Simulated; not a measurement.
# H: stiffness from strained cells, part 2 of 3

Aim: the elastic tensor from the stress of slightly strained cells, and the moduli that follow. Runs: cell and atoms relaxed (PAW); reference run (PAW); cell relaxed at 20 GPa (PAW); at 20 GPa (PAW).

DFT PBEsol. The steps go on from the part before.

## Step 6: The log goes on: cell relaxed at 20 GPa

Output, continued:

```text
SCF iter   4: F=—  HF=-30.954562 eV  |F-HF|=—  |Δ(HF+E_count)|=   7.67e-6  Δρ=1.18e-5  dr2=5.15e-9  ethr=1.00e-8  ⟨swp⟩=4.0  Hψ=919  notcnv=0
SCF iter   5: F=-30.954562 eV  HF=-30.954562 eV  |F-HF|=6.15e-11  |Δ(HF+E_count)|=  2.84e-10  Δρ=1.36e-6  dr2=4.65e-11  ethr=2.58e-10  ⟨swp⟩=2.0  Hψ=1122  notcnv=0
SCF 8 converged in 5 iterations: F = -30.954562 eV  dr2 = 4.65e-11
relax step   8: F+E_penalty+E_count = -30.95456229 eV  Δ(F+E_penalty+E_count) = +1.094e-1 eV  max|allowed force component| = 4.782e-2 eV/Å  Δτ_max = 0.0115 Å  P = +16.752 GPa  Ω = 8.385 Å³  energy of the carried Pulay correction = +2.635e-2 eV  (5 SCF iters, dr2 threshold 2.00e-7 eV, accepted)
Crystal: 2 atoms, lattice volume = 7.886 Å³
iter 1 solved again at ethr=8.23e-5 eV; its pass at ethr=3.10e-3 eV (dr2=1.65e-3 eV) is discarded
SCF iter   1: F=—  HF=-30.898340 eV  |F-HF|=—  |Δ(HF+E_count)|=         —  Δρ=6.34e-3  dr2=1.70e-3  ethr=8.23e-5  ⟨swp⟩=1.0  Hψ=4534  notcnv=0  defer=53
automatic band count: iteration 1 solves 4 bands in place of 5: the levels show a gap, and the empty bands left out lie too high to hold charge; the band table lists the bands solved (type scf.n_extra_bands for more)
preconditioner: auto → none  [insulator: Δε(μ)=5.254 eV  Ē_g=21.837 eV  n_scr=0 (ndim 8)  ℏωp=18.7 eV  f_vac=0.000  ε∞_Penn≈1.7]
SCF iter   2: F=—  HF=-30.898345 eV  |F-HF|=—  |Δ(HF+E_count)|=   4.11e-6  Δρ=2.99e-3  dr2=3.57e-4  ethr=8.23e-5  ⟨swp⟩=1.0  Hψ=410  notcnv=0  defer=1
SCF iter   3: F=—  HF=-30.898389 eV  |F-HF|=—  |Δ(HF+E_count)|=   4.46e-5  Δρ=1.82e-4  dr2=6.29e-7  ethr=1.79e-5  ⟨swp⟩=2.5  Hψ=660  notcnv=0  defer=101
SCF iter   4: F=—  HF=-30.898390 eV  |F-HF|=—  |Δ(HF+E_count)|=   5.68e-7  Δρ=5.57e-6  dr2=5.86e-10  ethr=1.00e-8  ⟨swp⟩=3.7  Hψ=884  notcnv=0
SCF iter   5: F=-30.898390 eV  HF=-30.898390 eV  |F-HF|=1.12e-11  |Δ(HF+E_count)|=  6.97e-10  Δρ=4.92e-7  dr2=6.85e-12  ethr=2.93e-11  ⟨swp⟩=1.0  Hψ=1121  notcnv=0
SCF 9 converged in 5 iterations: F = -30.898390 eV  dr2 = 6.85e-12
relax step   9: F+E_penalty+E_count = -30.89838972 eV  Δ(F+E_penalty+E_count) = +5.617e-2 eV  max|allowed force component| = 1.215e-2 eV/Å  Δτ_max = 0.0139 Å  P = +20.095 GPa  Ω = 7.886 Å³  energy of the carried Pulay correction = +2.738e-2 eV  (5 SCF iters, dr2 threshold 2.00e-7 eV, accepted)
Crystal: 2 atoms, lattice volume = 7.930 Å³
iter 1 solved again at ethr=1.25e-5 eV; its pass at ethr=3.10e-3 eV (dr2=2.50e-4 eV) is discarded
SCF iter   1: F=—  HF=-30.904691 eV  |F-HF|=—  |Δ(HF+E_count)|=         —  Δρ=3.05e-3  dr2=2.50e-4  ethr=1.25e-5  ⟨swp⟩=1.0  Hψ=4472  notcnv=0  defer=92
automatic band count: iteration 1 solves 4 bands in place of 5: the levels show a gap, and the empty bands left out lie too high to hold charge; the band table lists the bands solved (type scf.n_extra_bands for more)
preconditioner: auto → none  [insulator: Δε(μ)=5.019 eV  Ē_g=21.784 eV  n_scr=0 (ndim 8)  ℏωp=18.6 eV  f_vac=0.000  ε∞_Penn≈1.7]
SCF iter   2: F=—  HF=-30.904739 eV  |F-HF|=—  |Δ(HF+E_count)|=   4.79e-5  Δρ=1.53e-3  dr2=6.33e-5  ethr=1.25e-5  ⟨swp⟩=1.0  Hψ=408  notcnv=0  defer=5
SCF iter   3: F=—  HF=-30.904757 eV  |F-HF|=—  |Δ(HF+E_count)|=   1.76e-5  Δρ=1.22e-5  dr2=5.16e-9  ethr=1.00e-8  ⟨swp⟩=3.0  Hψ=1228  notcnv=0
SCF iter   4: F=-30.904757 eV  HF=-30.904757 eV  |F-HF|=2.31e-10  |Δ(HF+E_count)|=   5.27e-9  Δρ=1.89e-6  dr2=1.12e-10  ethr=2.58e-10  ⟨swp⟩=1.0  Hψ=1122  notcnv=0
SCF 10 converged in 4 iterations: F = -30.904757 eV  dr2 = 1.12e-10
relax step  10: F+E_penalty+E_count = -30.90475653 eV  Δ(F+E_penalty+E_count) = -6.367e-3 eV  max|allowed force component| = 3.446e-3 eV/Å  Δτ_max = 0.0125 Å  P = +19.821 GPa  Ω = 7.930 Å³  energy of the carried Pulay correction = +2.729e-2 eV  (4 SCF iters, dr2 threshold 2.00e-7 eV, accepted)
Crystal: 2 atoms, lattice volume = 7.906 Å³
iter 1 solved again at ethr=1.55e-7 eV; its pass at ethr=3.10e-3 eV (dr2=3.09e-6 eV) is discarded
SCF iter   1: F=—  HF=-30.901873 eV  |F-HF|=—  |Δ(HF+E_count)|=         —  Δρ=2.50e-4  dr2=3.07e-6  ethr=1.55e-7  ⟨swp⟩=1.0  Hψ=4160  notcnv=0  defer=2
automatic band count: iteration 1 solves 4 bands in place of 5: the levels show a gap, and the empty bands left out lie too high to hold charge; the band table lists the bands solved (type scf.n_extra_bands for more)
preconditioner: auto → none  [insulator: Δε(μ)=5.032 eV  Ē_g=21.813 eV  n_scr=0 (ndim 8)  ℏωp=18.7 eV  f_vac=0.000  ε∞_Penn≈1.7]
SCF iter   2: F=—  HF=-30.901873 eV  |F-HF|=—  |Δ(HF+E_count)|=   8.66e-8  Δρ=1.17e-4  dr2=6.37e-7  ethr=1.53e-7  ⟨swp⟩=1.0  Hψ=408  notcnv=0  defer=2
SCF iter   3: F=-30.901873 eV  HF=-30.901873 eV  |F-HF|=1.81e-9  |Δ(HF+E_count)|=   1.23e-7  Δρ=8.58e-6  dr2=1.30e-9  ethr=6.95e-9  ⟨swp⟩=4.0  Hψ=914  notcnv=0
SCF 11 converged in 3 iterations: F = -30.901873 eV  dr2 = 1.30e-9
relax step  11: F+E_penalty+E_count = -30.90187278 eV  Δ(F+E_penalty+E_count) = +2.884e-3 eV  max|allowed force component| = 5.542e-4 eV/Å  Δτ_max = 0.0002 Å  P = +19.992 GPa  Ω = 7.906 Å³  energy of the carried Pulay correction = +2.734e-2 eV  (3 SCF iters, dr2 threshold 1.39e-7 eV, accepted)
Basis set: ecut = 420 eV, 169 PW (Γ), exchange–correlation on 30×30×30 points (8 copies of the dense FFT grid, shifted against one another)
Initial wavefunctions: pseudopotential atomic-orbital guess (no wavefunctions were taken with the density)
iter 1 solved again at ethr=1.09e-6 eV; its pass at ethr=3.10e-3 eV (dr2=2.18e-5 eV) is discarded
SCF iter   1: F=—  HF=-30.897342 eV  |F-HF|=—  |Δ(HF+E_count)|=         —  Δρ=1.52e-3  dr2=1.47e-5  ethr=1.09e-6  ⟨swp⟩=1.2  Hψ=4979  notcnv=0  defer=201
preconditioner: auto → none  [insulator: Δε(μ)=5.030 eV  Ē_g=25.084 eV  n_scr=0 (ndim 8)  ℏωp=18.7 eV  f_vac=0.000  ε∞_Penn≈1.6]
SCF iter   2: F=—  HF=-30.897405 eV  |F-HF|=—  |Δ(HF+E_count)|=   6.26e-5  Δρ=7.57e-4  dr2=3.53e-6  ethr=7.34e-7  ⟨swp⟩=1.0  Hψ=510  notcnv=0  defer=10
SCF iter   3: F=—  HF=-30.897426 eV  |F-HF|=—  |Δ(HF+E_count)|=   2.16e-5  Δρ=1.30e-5  dr2=2.45e-9  ethr=1.76e-7  ⟨swp⟩=2.0  Hψ=612  notcnv=0  defer=3
SCF iter   4: F=—  HF=-30.897426 eV  |F-HF|=—  |Δ(HF+E_count)|=  8.73e-10  Δρ=5.41e-7  dr2=4.97e-12  ethr=1.00e-12  ⟨swp⟩=2.8  Hψ=1505  notcnv=0
SCF iter   5: F=-30.897426 eV  HF=-30.897426 eV  |F-HF|=5.04e-13  |Δ(HF+E_count)|=  3.23e-11  Δρ=7.28e-8  dr2=1.05e-13  ethr=1.00e-12  ⟨swp⟩=2.0  Hψ=1428  notcnv=0
SCF 12 converged in 5 iterations: F = -30.897426 eV  dr2 = 1.05e-13
relax step  12: F+E_penalty+E_count = -30.89742620 eV  Δ(F+E_penalty+E_count) = +4.447e-3 eV  max|allowed force component| = 3.229e-3 eV/Å  Δτ_max = 0.0000 Å  P = +19.720 GPa  Ω = 7.906 Å³  stress off target by 3.13e-1 GPa  SCF on the basis re-selected at this cell (its energy is not comparable with the rows above)  (5 SCF iters)
basis re-selected at this cell: Δ(F+E_penalty+E_count) = +4.447e-3 eV, ΔP = -0.272 GPa vs the last step (what re-selecting the basis moved, of the pressure what is left beyond the Pulay correction that the steps carried, after the strain that the cell walked since its last selection, with what the two solves' SCF thresholds leave and, on support functions, any second-order correction that the steps lacked; it is no measure of the basis error at this ecutwfc). The dense FFT grid was sized anew with the basis: this SCF ran on 15×15×15 points, the steps before it on 24×24×24, so part of this shift can come from that change (see relax.cell in the input reference). This SCF's stress stands 3.13e-1 GPa from its target on what of the cell is left free (relax.cell.stress_tol is 5.00e-2 GPa) and its largest allowed force component is 3.23e-3 eV/Å (relax.f_tol is 2.00e-3 eV/Å): not within both, so this SCF does not close the relaxation
Crystal: 2 atoms, lattice volume = 7.873 Å³
iter 1 solved again at ethr=2.99e-7 eV; its pass at ethr=3.10e-3 eV (dr2=5.97e-6 eV) is discarded
SCF iter   1: F=—  HF=-30.893446 eV  |F-HF|=—  |Δ(HF+E_count)|=         —  Δρ=3.33e-4  dr2=5.92e-6  ethr=2.99e-7  ⟨swp⟩=1.0  Hψ=4149  notcnv=0
automatic band count: iteration 1 solves 4 bands in place of 5: the levels show a gap, and the empty bands left out lie too high to hold charge; the band table lists the bands solved (type scf.n_extra_bands for more)
preconditioner: auto → none  [insulator: Δε(μ)=5.026 eV  Ē_g=21.857 eV  n_scr=0 (ndim 8)  ℏωp=18.7 eV  f_vac=0.000  ε∞_Penn≈1.7]
SCF iter   2: F=—  HF=-30.893446 eV  |F-HF|=—  |Δ(HF+E_count)|=   9.59e-8  Δρ=1.52e-4  dr2=1.20e-6  ethr=2.96e-7  ⟨swp⟩=1.0  Hψ=408  notcnv=0
SCF iter   3: F=-30.893446 eV  HF=-30.893446 eV  |F-HF|=4.31e-9  |Δ(HF+E_count)|=   2.31e-7  Δρ=1.17e-5  dr2=2.45e-9  ethr=1.00e-8  ⟨swp⟩=1.7  Hψ=1193  notcnv=0
SCF 13 converged in 3 iterations: F = -30.893446 eV  dr2 = 2.45e-9
relax step  13: F+E_penalty+E_count = -30.89344588 eV  Δ(F+E_penalty+E_count) = +3.980e-3 eV  max|allowed force component| = 1.285e-3 eV/Å  Δτ_max = 0.0001 Å  P = +19.980 GPa  Ω = 7.873 Å³  energy of the carried Pulay correction = +1.103e-4 eV  (3 SCF iters, dr2 threshold 2.00e-7 eV, accepted)
Crystal: 2 atoms, lattice volume = 7.872 Å³
iter 1 solved again at ethr=5.37e-9 eV; its pass at ethr=3.10e-3 eV (dr2=1.07e-7 eV) is discarded
SCF iter   1: F=—  HF=-30.893283 eV  |F-HF|=—  |Δ(HF+E_count)|=         —  Δρ=5.69e-5  dr2=1.09e-7  ethr=5.37e-9  ⟨swp⟩=1.3  Hψ=4168  notcnv=0
automatic band count: iteration 1 solves 4 bands in place of 5: the levels show a gap, and the empty bands left out lie too high to hold charge; the band table lists the bands solved (type scf.n_extra_bands for more)
preconditioner: auto → none  [insulator: Δε(μ)=5.018 eV  Ē_g=21.859 eV  n_scr=0 (ndim 8)  ℏωp=18.7 eV  f_vac=0.000  ε∞_Penn≈1.7]
SCF iter   2: F=—  HF=-30.893283 eV  |F-HF|=—  |Δ(HF+E_count)|=   2.38e-8  Δρ=2.83e-5  dr2=2.65e-8  ethr=5.37e-9  ⟨swp⟩=1.0  Hψ=408  notcnv=0
SCF iter   3: F=-30.893283 eV  HF=-30.893283 eV  |F-HF|=1.80e-11  |Δ(HF+E_count)|=   9.24e-9  Δρ=7.83e-7  dr2=1.53e-11  ethr=3.74e-10  ⟨swp⟩=3.1  Hψ=822  notcnv=0
SCF 14 converged in 3 iterations: F = -30.893283 eV  dr2 = 1.53e-11
relax step  14: F+E_penalty+E_count = -30.89328283 eV  Δ(F+E_penalty+E_count) = +1.631e-4 eV  max|allowed force component| = 7.946e-5 eV/Å  Δτ_max = 0.0002 Å  P = +19.998 GPa  Ω = 7.872 Å³  energy of the carried Pulay correction = +1.149e-4 eV  (3 SCF iters, dr2 threshold 7.48e-9 eV, accepted)
iter 1 solved again at ethr=1.50e-7 eV; its pass at ethr=3.10e-3 eV (dr2=2.99e-6 eV) is discarded
SCF iter   1: F=—  HF=-30.893192 eV  |F-HF|=—  |Δ(HF+E_count)|=         —  Δρ=2.19e-5  dr2=3.66e-9  ethr=1.50e-7  ⟨swp⟩=2.0  Hψ=5066  notcnv=0  defer=200
preconditioner: auto → none  [insulator: Δε(μ)=5.018 eV  Ē_g=25.136 eV  n_scr=0 (ndim 8)  ℏωp=18.7 eV  f_vac=0.000  ε∞_Penn≈1.6]
SCF iter   2: F=—  HF=-30.893192 eV  |F-HF|=—  |Δ(HF+E_count)|=   1.79e-8  Δρ=1.10e-5  dr2=8.83e-10  ethr=1.83e-10  ⟨swp⟩=1.3  Hψ=544  notcnv=0
SCF iter   3: F=-30.893192 eV  HF=-30.893192 eV  |F-HF|=2.60e-12  |Δ(HF+E_count)|=   4.75e-9  Δρ=2.26e-7  dr2=7.69e-13  ethr=1.00e-12  ⟨swp⟩=2.7  Hψ=1500  notcnv=0
SCF 15 converged in 3 iterations: F = -30.893192 eV  dr2 = 7.69e-13
relax step  15: F+E_penalty+E_count = -30.89319166 eV  Δ(F+E_penalty+E_count) = +9.116e-5 eV  max|allowed force component| = 1.224e-4 eV/Å  Δτ_max = 0.0000 Å  P = +19.986 GPa  Ω = 7.872 Å³  stress off target by 1.56e-2 GPa  SCF on the basis re-selected at this cell (its energy is not comparable with the rows above)  (3 SCF iters)
basis re-selected at this cell: Δ(F+E_penalty+E_count) = +9.116e-5 eV, ΔP = -0.013 GPa vs the last step (what re-selecting the basis moved, of the pressure what is left beyond the Pulay correction that the steps carried, after the strain that the cell walked since its last selection, with what the two solves' SCF thresholds leave and, on support functions, any second-order correction that the steps lacked; it is no measure of the basis error at this ecutwfc). This SCF's stress stands 1.56e-2 GPa from its target on what of the cell is left free (relax.cell.stress_tol is 5.00e-2 GPa) and its largest allowed force component is 1.22e-4 eV/Å (relax.f_tol is 2.00e-3 eV/Å): within both
SCF converged after 3 iterations
Free energy (F): -30.893192 eV
Harris-Foulkes:  -30.893192 eV  (|F-HF|=2.60e-12)
Internal energy: -30.893192 eV  (E = F + TS)
E sigma→0 (E₀):  -30.893192 eV
Fermi energy:    -1.750558 eV
--- Per-component energies (eV) ---
  E_band       = -11.627239
  E_kinetic    = 28.528910
  E_local      = -27.251054  (includes V_loc(G=0)·N_el)
  E_nonlocal   = 3.365550
  E_hartree    = 4.320735
  E_xc         = -18.077843
  E_vxc        = -23.547063  (∫ρ·V_xc dr)
  E_paw        = -1.079008  (= ΣΔE_a)
  E_vpaw       = -1.362466  (= ΣTr[D̂ρ^β])
  E_aug_tail   = -0.002584  (compensation charges beyond the density's cutoff)
  E_ewald      = -20.697898
  E_smearing   = -0.000000  (= −TS)
  E_closure    = 0.000000  (closes the sum)
  Σ components = -30.893192   (vs F -30.893192, Δ=0.00e0)
--- Forces (eV/Å), atoms counted from 1 ---
  atom   1  H     -0.00000000     0.00000000    -0.00012240
  atom   2  H      0.00000000    -0.00000000     0.00012240
  max |Σ_I F_I| component: 2.17e-18 eV/Å
--- Stress (GPa, compression-positive) ---
       19.984385      -0.000000      -0.000000
       -0.000000      19.984385       0.000000
       -0.000000       0.000000      19.988594
  P = ⅓ Tr σ = 19.9858 GPa (199.858 kbar)
--- Relaxed structure (13 steps of the walk, 13 accepted, 2 SCFs on fresh bases) ---
  F+E_penalty+E_count = -30.89319166 eV   max|allowed force component| = 1.224e-4 eV/Å   (the final SCF, on the basis selected at the relaxed cell)
  cell:  # Å, volume = 7.8718 Å³
    - [-1.114903529717613, 1.114903529717613, 1.5832053225057645]
    - [1.114903529717613, -1.114903529717613, 1.5832053225057645]
    - [1.114903529717613, 1.114903529717613, -1.5832053225057645]
  atoms:
    - { symbol: H, position: [0.8807123706238378, 0.8807123706238378, -1.1957972952694097e-34] }
    - { symbol: H, position: [0.11928762937616219, 0.11928762937616219, 2.5151041164730156e-35] }
```

Wall time 7.6 s (1 thread of Intel Xeon Platinum 8375C at 2.90GHz (Ice Lake), shared host); peak memory 0.31 GiB.

Relaxation path:

| step | energy from step 1 (eV/cell) | largest force component (eV/Å) | pressure (GPa) | volume (Å³) |
| --- | --- | --- | --- | --- |
| 1 | 0.0000 | 0.0019 | 0.02 | 26.85 |
| 2 | -0.0004 | 0.1653 | 0.53 | 23.14 |
| 3 | 0.0041 | 0.2329 | 1.05 | 19.81 |
| 4 | 0.0155 | 0.2188 | 1.70 | 16.83 |
| 5 | 0.0395 | 0.2159 | 3.01 | 14.19 |
| 6 | 0.0849 | 0.1296 | 5.27 | 11.87 |
| 7 | 0.1688 | 0.2922 | 10.74 | 9.85 |
| 8 | 0.2782 | 0.0478 | 16.75 | 8.39 |
| 9 | 0.3343 | 0.0121 | 20.10 | 7.89 |
| 10 | 0.3280 | 0.0034 | 19.82 | 7.93 |
| 11 | 0.3308 | 0.0006 | 19.99 | 7.91 |
| 12 | 0.3353 | 0.0032 | 19.72 | 7.91 |
| 13 | 0.3393 | 0.0013 | 19.98 | 7.87 |
| 14 | 0.3394 | 0.0001 | 20.00 | 7.87 |
| 15 | 0.3395 | 0.0001 | 19.99 | 7.87 |

Step 1 is the start. Steps 12, 15 repeat the geometry before on a plane-wave basis chosen anew for that cell, so the energy can jump there without any move; the table keeps such jumps.

| input's cell | before | after | change |
| --- | --- | --- | --- |
| a (Å) | 3.304 | 2.234 | -32.4 % |
| b (Å) | 3.304 | 2.234 | -32.4 % |
| c (Å) | 3.304 | 2.234 | -32.4 % |
| α (°) | 115.88 | 120.14 | +4.26° |
| β (°) | 115.88 | 120.14 | +4.26° |
| γ (°) | 97.31 | 89.76 | -7.54° |
| volume (Å³/atom) | 13.43 | 3.94 | -70.7 % |

The largest move, 0.10 Å, apart from the change of the cell, is shared by several atoms, H1 among them.

(Continued in part 3 of 3.)
